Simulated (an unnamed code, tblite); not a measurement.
## A script for ZnSnP2 (GFN1-xTB)

These are simulated results from tblite 0.8.0, not measurements. The cell began as a database structure and was relaxed with r2SCAN in plane waves (unnamed code). It may be hypothetical. All runs are without spin polarisation.

It is tetragonal, P-4m2 (No. 115); a = 4.005 Å, c = 5.630 Å in the conventional setting, 22.58 Å³ an atom. Zn is surrounded by 4 P at 2.38 Å; Sn is surrounded by 4 P at 2.52 Å; P is surrounded by 2 Zn at 2.38 Å and 2 Sn at 2.52 Å.

tblite solves periodic systems at the zone centre alone, so the script builds a cluster of 3×3×2 conventional cells (72 atoms), which folds in a coarse mesh of k points.

Input script:

```python
import json
from ase import Atoms
from ase.build import make_supercell
from ase.units import Bohr, GPa, Hartree
from tblite.interface import Calculator

atoms = Atoms(['Zn', 'Sn', 'P', 'P'],
              cell=[[4.00522481, 0.0, 0.0], [0.0, 4.00522481, 0.0], [0.0, 0.0, 5.62996168]],
              scaled_positions=[[0.0, 0.0, 0.0], [0.5, 0.5, 0.5], [0.0, 0.5, 0.226920365], [0.5, 0.0, 0.773079635]],
              pbc=True)
cluster = make_supercell(atoms, [[3, 0, 0], [0, 3, 0], [0, 0, 2]])
calc = Calculator('GFN1-xTB', cluster.numbers, cluster.positions / Bohr, lattice=cluster.cell[:] / Bohr, periodic=cluster.pbc)
calc.set('temperature', 0.02 / Hartree)
calc.set('max-iter', 150)
res = calc.singlepoint()
levels = res.get('orbital-energies') * Hartree
nv = round(res.get('orbital-occupations').sum() / 2)
cells = len(cluster) // len(atoms)
out = {'energy_per_cell': res.get('energy') * Hartree / cells, 'homo': levels[nv - 1], 'lumo': levels[nv],
       'stress': (-res.get('virial') * Hartree / cluster.get_volume() / GPa).tolist(), 'charges': res.get('charges')[:len(atoms)].tolist(), 'electrons': 2 * nv / cells}
json.dump(out, open('results.json', 'w'))
for key, value in out.items():
    print(key, value)
```

Command: `python run.py`.

The log:

```
------------------------------------------------------------
  cycle        total energy    energy error   density error
------------------------------------------------------------
      1     -156.1648847017  -1.5604222E+02   4.4272249E-01
      2     -156.1430895816   2.1795120E-02   2.5609054E-01
      3     -155.6538618176   4.8922776E-01   2.2652982E-01
      4     -156.6222826033  -9.6842079E-01   1.5717894E-03
      5     -156.6223182948  -3.5691481E-05   1.1330908E-03
      6     -156.6221247310   1.9356372E-04   1.5487102E-03
      7     -156.6223314162  -2.0668513E-04   8.2206396E-05
      8     -156.6223317664  -3.5024979E-07   2.8784780E-05
      9     -156.6223317920  -2.5539180E-08   1.3156735E-05
------------------------------------------------------------

energy_per_cell -236.77281835708396
homo -9.418406586225919
lumo -9.34085789862167
stress [[4.9225278639779315, 2.992172973467778e-07, -2.786776677274502e-08], [2.9921729735760745e-07, 4.922489655768405, 3.7273586929206033e-07], [-2.7867766564558295e-08, 3.727358691612083e-07, 4.547352614830602]]
charges [0.11538533047292243, 0.06255918940776237, -0.08897703667551805, -0.08895223514734231]
electrons 16.0
```

The cycle table is in hartree for the whole cluster, and the lines after it are in eV (the energy for one cell). The printed stress is in GPa and positive in compression, and the pressure is its mean diagonal.

GFN1-xTB gives a gap of 0.08 eV. On the same cell, plane-wave PBE (unnamed code, 6×6×4 k points and the special points) gives a gap of 0.56 eV and r2SCAN a gap of 0.86 eV; on shared hosts these took about 7.9 and 19 core-seconds on the 4-atom cell. Spin-orbit coupling, left out in all these runs, can cut or reorder the gap by tenths of an eV, up to about 1 eV with Pb or Bi.

The same script was run on cells scaled at fixed shape and fractional coordinates:

```json
{"volume (Å³/atom)": "19.87", "energy (meV/atom)": "171.7", "pressure (GPa, positive in compression)": "16.29", "gap (eV)": "0.35"}
{"volume (Å³/atom)": "21.22", "energy (meV/atom)": "62.9", "pressure (GPa, positive in compression)": "10.36", "gap (eV)": "0.13"}
{"volume (Å³/atom)": "22.58", "energy (meV/atom)": "0.0", "pressure (GPa, positive in compression)": "4.80", "gap (eV)": "0.08"}
{"volume (Å³/atom)": "23.93", "energy (meV/atom)": "-22.2", "pressure (GPa, positive in compression)": "0.66", "gap (eV)": "0.03"}
{"volume (Å³/atom)": "25.29", "energy (meV/atom)": "-14.0", "pressure (GPa, positive in compression)": "-2.46", "gap (eV)": "0.00"}
```


xTB was fitted mostly to molecules, and a small cluster samples few k points, so gaps, pressures and kinks along a curve can be far from a solid's.

No spin-orbit coupling is included; it can move band edges with weight on the heavy atoms by tenths of an eV.
